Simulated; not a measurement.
# 1-butyl-3-methylimidazolium iodide (C8H15IN2): a spread of methods and bases

Aim: run 1-butyl-3-methylimidazolium iodide (C8H15IN2) under a spread of inputs, and see what each costs and gives.

The runs use an electronic-structure code, Gaussian basis; the settings change from run to run.

1 further run of the same task is left out (set aside as unsound or not needed). Runs told in other sessions of the task aren't counted.

## 1. The relaxed structure

An earlier PBE-D4/def2-SVP relaxation fixed the geometry. I takes a core potential in def2 sets; no spin-orbit term is included.

SMILES `CCCCn1cc[n+](C)c1.[I-]`, 26 atoms, charge 0, spin multiplicity 1.

Atoms are counted from 1 here; the program's logs count them from 0.

Bond lengths: C1–C2 1.529 Å, C1–H11 1.110 Å, C1–H12 1.108 Å, C1–H13 1.110 Å, C2–C3 1.532 Å, C2–H14 1.113 Å, C2–H15 1.112 Å, C3–C4 1.526 Å, C3–H16 1.113 Å, C3–H17 1.111 Å, C4–N5 1.463 Å, C4–H18 1.116 Å, C4–H19 1.109 Å, N5–C6 1.389 Å, N5–C10 1.363 Å, C6–C7 1.371 Å, C6–H20 1.093 Å, C7–N8 1.389 Å and more. Angles: C2–C1–H11 111.4°, C2–C1–H12 111.7°, C2–C1–H13 111.3°, H11–C1–H12 107.5°, H11–C1–H13 107.2°, H12–C1–H13 107.6°, C1–C2–C3 113.1°, C1–C2–H14 109.9°, C1–C2–H15 109.7°, C3–C2–H14 109.1°, C3–C2–H15 109.5°, H14–C2–H15 105.4°, C2–C3–C4 114.9°, C2–C3–H16 110.8°, C2–C3–H17 109.9°, C4–C3–H16 109.1°, C4–C3–H17 106.8°, H16–C3–H17 104.7° and more.

## 2. B97M-V/def2-SVP

Input file in.yaml:

```yaml
crystal:
  periodic: [false, false, false]
  atoms:
    - {symbol: C, position_ang: [-3.432186, -1.303427, 0.301474]}
    - {symbol: C, position_ang: [-2.381186, -0.193895, 0.344372]}
    - {symbol: C, position_ang: [-1.698566, 0.039165, -1.006932]}
    - {symbol: C, position_ang: [-0.649232, 1.147128, -1.014807]}
    - {symbol: N, position_ang: [0.457975, 0.906600, -0.088919]}
    - {symbol: C, position_ang: [1.201642, 1.891585, 0.547559]}
    - {symbol: C, position_ang: [2.327775, 1.296155, 1.053660]}
    - {symbol: N, position_ang: [2.265718, -0.051869, 0.725278]}
    - {symbol: C, position_ang: [3.348826, -1.012600, 0.823239]}
    - {symbol: C, position_ang: [1.182017, -0.248201, -0.078274]}
    - {symbol: H, position_ang: [-4.236052, -1.071417, -0.427835]}
    - {symbol: H, position_ang: [-3.910928, -1.452608, 1.289956]}
    - {symbol: H, position_ang: [-2.983380, -2.271941, -0.002875]}
    - {symbol: H, position_ang: [-2.849017, 0.757155, 0.684341]}
    - {symbol: H, position_ang: [-1.612360, -0.436200, 1.110884]}
    - {symbol: H, position_ang: [-1.238630, -0.900589, -1.385460]}
    - {symbol: H, position_ang: [-2.457287, 0.309318, -1.772571]}
    - {symbol: H, position_ang: [-0.190746, 1.229776, -2.028574]}
    - {symbol: H, position_ang: [-1.096557, 2.121613, -0.733361]}
    - {symbol: H, position_ang: [0.861098, 2.929495, 0.596861]}
    - {symbol: H, position_ang: [3.156694, 1.713266, 1.632215]}
    - {symbol: H, position_ang: [2.967035, -1.989111, 1.179110]}
    - {symbol: H, position_ang: [4.106064, -0.640081, 1.536119]}
    - {symbol: H, position_ang: [3.791021, -1.140675, -0.191863]}
    - {symbol: H, position_ang: [0.787624, -1.231669, -0.340996]}
    - {symbol: I, position_ang: [2.282650, -0.396985, -2.752612]}
basis:
  gaussian: {orbitals: def2-SVP}
hamiltonian: {xc: {name: B97M-V}}
scf: {omitted_lower_state_checks: [starts]}
output: {forces: true}
```

Command:

```sh
dft run in.yaml --threads 4 --pin off --events-out ev --progress --plain --max-ram 6963MiB
```

The program printed (excerpt; [...] marks lines left out):

```text
Functional definition: B97M-V
  name "B97M-V"
  cite "Mardirossian & Head-Gordon, J. Chem. Phys. 142, 074111 (2015) doi:10.1063/1.4907719"
  cite "Becke, J. Chem. Phys. 107, 8554 (1997) doi:10.1063/1.475007"
  cite "Vydrov & Van Voorhis, J. Chem. Phys. 133, 244103 (2010) doi:10.1063/1.3521275"
  # Of w^i u^j: cxij and so on, Table III.
[...]
  gx(w, u) = cx00 + cx01*u + cx02*u^2 + (cx10 + cx11*u)*w
  gss(w, u) = css00 + css02*u^2 + css10*w + (css32*w^3 + css42*w^4)*u^2
  gos(w, u) = cos00 + cos01*u + cos03*u^3 + cos10*w + cos32*w^3*u^2
[...]
      + integral(e_c_pw_mod_opposite_spin*gos(b97_w_opposite, b97_u_opposite)) + vv10(b, c)
[...]
2794 factors; their error is unknown
[...]
mean field -19612.49083440 eV, -720.7457443404 hartree, gradient 3.6e-5 eV, S^2 0.000000; 0 other end points of the search recorded, 0 dependent functions left out
[...]
reference -19612.49090987 eV, -720.7457471140 hartree; 51, 51 occupied and 190, 190 virtual orbitals, 2794 factors
Total energy: -19612.49090987 eV, -720.7457471140 hartree
Atom 0 at    -3.432186    -1.303427     0.301474 Å, force    -0.032145    -0.037745    -0.014433 eV/Å
Atom 1 at    -2.381186    -0.193895     0.344372 Å, force     0.032733     0.042839     0.048516 eV/Å
Atom 2 at    -1.698566     0.039165    -1.006932 Å, force    -0.011900    -0.035460    -0.058529 eV/Å
Atom 3 at    -0.649232     1.147128    -1.014807 Å, force     0.013494     0.071186    -0.149627 eV/Å
[...]
Atom 10 at    -4.236052    -1.071417    -0.427835 Å, force     0.303579    -0.081432     0.268549 eV/Å
Atom 11 at    -3.910928    -1.452608     1.289956 Å, force     0.186904     0.058283    -0.381630 eV/Å
Atom 12 at    -2.983380    -2.271941    -0.002875 Å, force    -0.162315     0.361556     0.111664 eV/Å
Atom 13 at    -2.849017     0.757155     0.684341 Å, force     0.167089    -0.326083    -0.119959 eV/Å
Atom 14 at    -1.612360    -0.436200     1.110884 Å, force    -0.261129     0.084077    -0.259256 eV/Å
Atom 15 at    -1.238630    -0.900589    -1.385460 Å, force    -0.151494     0.312870     0.137291 eV/Å
Atom 16 at    -2.457287     0.309318    -1.772571 Å, force     0.272981    -0.097842     0.273868 eV/Å
Atom 17 at    -0.190746     1.229776    -2.028574 Å, force    -0.215098     0.001556     0.401060 eV/Å
Atom 18 at    -1.096557     2.121613    -0.733361 Å, force     0.177807    -0.355257    -0.083188 eV/Å
Atom 19 at     0.861098     2.929495     0.596861 Å, force     0.125701    -0.438510    -0.029076 eV/Å
Atom 20 at     3.156694     1.713266     1.632215 Å, force    -0.340167    -0.193322    -0.242369 eV/Å
Atom 21 at     2.967035    -1.989111     1.179110 Å, force     0.140823     0.400129    -0.131244 eV/Å
Atom 22 at     4.106064    -0.640081     1.536119 Å, force    -0.320511    -0.131502    -0.284361 eV/Å
Atom 23 at     3.791021    -1.140675    -0.191863 Å, force    -0.158969     0.050404     0.447763 eV/Å
Atom 24 at     0.787624    -1.231669    -0.340996 Å, force     0.178523     0.437586     0.111805 eV/Å
Atom 25 at     2.282650    -0.396985    -2.752612 Å, force     0.027261     0.001709    -0.067968 eV/Å
Dipole moment:    -0.584588     0.357943     1.644047 e Å
Checks for a lower state left out: starts
```

Run time: 28 s. Hardware: 4 threads of Arm Neoverse V2, shared host.

Largest force 0.486 eV/Å, dipole 8.56 D.

## 3. wB97X/def2-SVPD

Edit in.yaml of step 2 so:

```diff
@@ -30,4 +30,4 @@
 basis:
-  gaussian: {orbitals: def2-SVP}
-hamiltonian: {xc: {name: B97M-V}}
+  gaussian: {orbitals: def2-SVPD}
+hamiltonian: {xc: {name: wB97X}}
 scf: {omitted_lower_state_checks: [starts]}
```

Launched as before.

The program printed (excerpt; [...] marks lines left out):

```text
Functional definition: wB97X
  name "wB97X"
  cite "Chai & Head-Gordon, J. Chem. Phys. 128, 084106 (2008) doi:10.1063/1.2834918"
  cite "Becke, J. Chem. Phys. 107, 8554 (1997) doi:10.1063/1.475007"
[...]
  # The coefficients of nought are those of the uniform gas.
[...]
      + exact_x_lr(omega)
[...]
      + integral(e_c_pw_opposite_spin*poly(b97_u_opposite, 1, cos1, cos2, cos3, cos4))
[...]
3067 factors; their error is unknown
1090 factors; integrals over basis functions are off by at most 2.7e-5 eV
[...]
mean field -19612.76228021 eV, -720.7557197900 hartree, gradient 8.1e-5 eV, S^2 0.000000; 0 other end points of the search recorded, 0 dependent functions left out
[...]
reference -19612.76221590 eV, -720.7557174265 hartree; 51, 51 occupied and 304, 304 virtual orbitals, 3067 factors
Total energy: -19612.76221590 eV, -720.7557174265 hartree
[...]
Atom 17 at    -0.190746     1.229776    -2.028574 Å, force    -0.215654     0.007080     0.379596 eV/Å
Atom 18 at    -1.096557     2.121613    -0.733361 Å, force     0.132543    -0.300866    -0.065883 eV/Å
Atom 19 at     0.861098     2.929495     0.596861 Å, force     0.101479    -0.297735    -0.023321 eV/Å
Atom 20 at     3.156694     1.713266     1.632215 Å, force    -0.232343    -0.122069    -0.176999 eV/Å
Atom 21 at     2.967035    -1.989111     1.179110 Å, force     0.087258     0.332444    -0.100595 eV/Å
Atom 22 at     4.106064    -0.640081     1.536119 Å, force    -0.243193    -0.082655    -0.216355 eV/Å
Atom 23 at     3.791021    -1.140675    -0.191863 Å, force    -0.133224     0.066946     0.400461 eV/Å
Atom 24 at     0.787624    -1.231669    -0.340996 Å, force     0.197060     0.313001    -0.061987 eV/Å
Atom 25 at     2.282650    -0.396985    -2.752612 Å, force     0.104061     0.003779    -0.206299 eV/Å
Dipole moment:    -0.667580     0.403396     1.817331 e Å
Checks for a lower state left out: starts
```

Run time: 50 s. Hardware: 4 threads of Arm Neoverse V2, shared host; peak memory 2 GiB.

Largest force 1.430 eV/Å, dipole 9.50 D.

## 4. r2SCANh/def2-SVPD

This run has density fitting with def2-universal-jkfit, the search for lower states set to off.

Edit in.yaml of step 3 so:

```diff
@@ -30,5 +30,5 @@
 basis:
-  gaussian: {orbitals: def2-SVPD}
-hamiltonian: {xc: {name: wB97X}}
-scf: {omitted_lower_state_checks: [starts]}
+  gaussian: {orbitals: def2-SVPD, fitting: {mean_field: def2-universal-jkfit}}
+hamiltonian: {xc: {name: r2SCANh}}
+scf: {lower_state_search: off}
 output: {forces: true}
```

Launched as before.

The program printed (excerpt; [...] marks lines left out):

```text
Functional definition: r2SCANh
  name "r2SCANh"
  cite "Bursch, Neugebauer, Ehlert & Grimme, J. Chem. Phys. 156, 134105 (2022) doi:10.1063/5.0086040"
  cite "Furness, Kaplan, Ning, Perdew & Sun, J. Phys. Chem. Lett. 11, 8208 (2020) doi:10.1021/acs.jpclett.0c02405"
  cite "Furness, Kaplan, Ning, Perdew & Sun, J. Phys. Chem. Lett. 11, 9248 (2020) doi:10.1021/acs.jpclett.0c03077"
  parent r2scan
[...]
1242 factors; integrals over basis functions are off by at most 2.5e-1 eV
[...]
mean field -19609.74514353 eV, -720.6448420620 hartree, gradient 5.7e-6 eV, S^2 0.000000; 0 other end points of the search recorded, 0 dependent functions left out
[...]
reference -19609.74516713 eV, -720.6448429295 hartree; 51, 51 occupied and 304, 304 virtual orbitals, 1242 factors
Total energy: -19609.74516713 eV, -720.6448429295 hartree
[...]
Atom 18 at    -1.096557     2.121613    -0.733361 Å, force     0.159246    -0.343592    -0.074387 eV/Å
Atom 19 at     0.861098     2.929495     0.596861 Å, force     0.119631    -0.378414    -0.027129 eV/Å
Atom 20 at     3.156694     1.713266     1.632215 Å, force    -0.293288    -0.159692    -0.216404 eV/Å
Atom 21 at     2.967035    -1.989111     1.179110 Å, force     0.102411     0.368496    -0.124020 eV/Å
Atom 22 at     4.106064    -0.640081     1.536119 Å, force    -0.290561    -0.102290    -0.259293 eV/Å
Atom 23 at     3.791021    -1.140675    -0.191863 Å, force    -0.155526     0.064678     0.412409 eV/Å
Atom 24 at     0.787624    -1.231669    -0.340996 Å, force     0.182537     0.378527     0.049245 eV/Å
Atom 25 at     2.282650    -0.396985    -2.752612 Å, force     0.037193     0.004559    -0.058668 eV/Å
Dipole moment:    -0.622880     0.379155     1.695098 e Å
Checks for a lower state left out: stability, starts, cluster_reference, orbital_swaps, neighbouring_geometries, increment
```

Run time: 16 s. Hardware: 4 threads of Arm Neoverse V2, shared host; peak memory 1.1 GiB.

Largest force 0.614 eV/Å, dipole 8.86 D.

## 5. RPA/def2-TZVP

Set apart from the defaults: a point charge of 0.50 e beside it, the search for lower states set to off.

Edit in.yaml of step 4 so:

```diff
@@ -30,5 +30,5 @@
 basis:
-  gaussian: {orbitals: def2-SVPD, fitting: {mean_field: def2-universal-jkfit}}
-hamiltonian: {xc: {name: r2SCANh}}
+  gaussian: {orbitals: def2-TZVP, point_charges: [{charge: 0.50, position_ang: [7.674, 0.102, -0.615]}]}
+hamiltonian: {xc: {name: HSE06}}
+correlation: {method: rpa}
 scf: {lower_state_search: off}
-output: {forces: true}
```

Same command.

The program printed (excerpt; [...] marks lines left out):

```text
Functional definition: HSE06
  name "HSE06"
  cite "Heyd, Scuseria & Ernzerhof, J. Chem. Phys. 118, 8207 (2003) doi:10.1063/1.1564060"
  cite "Krukau, Vydrov, Izmaylov & Scuseria, J. Chem. Phys. 125, 224106 (2006) doi:10.1063/1.2404663"
  cite "Heyd & Scuseria, J. Chem. Phys. 120, 7274 (2004) doi:10.1063/1.1668634"
  cite "Ernzerhof & Perdew, J. Chem. Phys. 109, 3313 (1998) doi:10.1063/1.476928"
  cite "Perdew, Burke & Ernzerhof, Phys. Rev. Lett. 77, 3865 (1996) doi:10.1103/PhysRevLett.77.3865"
  parent pbe
[...]
  # The whole range is PBE's own exchange, as in plane waves. The composition of these papers is wPBEh.
[...]
3226 factors; integrals over basis functions are off by at most 1.2e-3 eV
183 factors; integrals over basis functions are off by at most 3.1e-7 eV
[...]
mean field -19612.16199741 eV, -720.7336598040 hartree, gradient 4.8e-6 eV, S^2 0.000000; 0 other end points of the search recorded, 0 dependent functions left out
14 core orbitals not correlated: weight in the atoms' cores, before any rotation towards them, 1.000 or more for the frozen orbitals, at most 0.000 for the correlated occupied ones
reference -19519.26707256 eV, -717.3198342821 hartree; 37, 37 occupied and 399, 399 virtual orbitals, 3226 factors
Total energy: -19605.78015396 eV, -720.4991313828 hartree
Checks for a lower state left out: stability, starts, cluster_reference, orbital_swaps, neighbouring_geometries, increment
```

It took 49 s on 4 threads of Arm Neoverse V2, shared host; peak memory 2.7 GiB.

## 6. The runs in one table

| level | charge | multiplicity | geometry | functions | energy (eV) | time |
| --- | --- | --- | --- | --- | --- | --- |
| B97M-V/def2-SVP | 0 | 1 | relaxed | 241 | -19612.491 | 28 s |
| wB97X/def2-SVPD | 0 | 1 | relaxed | 355 | -19612.762 | 50 s |
| r2SCANh/def2-SVPD | 0 | 1 | relaxed | 355 | -19609.745 | 16 s |
| RPA/def2-TZVP | 0 | 1 | relaxed, point charge | 450 | -19605.780 | 49 s |

## 7. Summary of results

```
                                         quantity                    value
                                             runs                        4
                                         quickest  r2SCANh/def2-SVPD, 16 s
                                          slowest    wB97X/def2-SVPD, 50 s
spread of total energies, same state and geometry                   3.0 eV
                  dipole, same state and geometry           8.56 to 9.50 D
```

In words: wB97X/def2-SVPD took 3 times as long as r2SCANh/def2-SVPD. The jobs differ in tasks and options as well as level. At the PBE-D4/def2-SVP geometry and in the same state, the sound runs without point charges leave forces up to 1.43 eV/Å (wB97X/def2-SVPD). At that geometry and state the dipole changes by 11 % between the lowest and highest value.
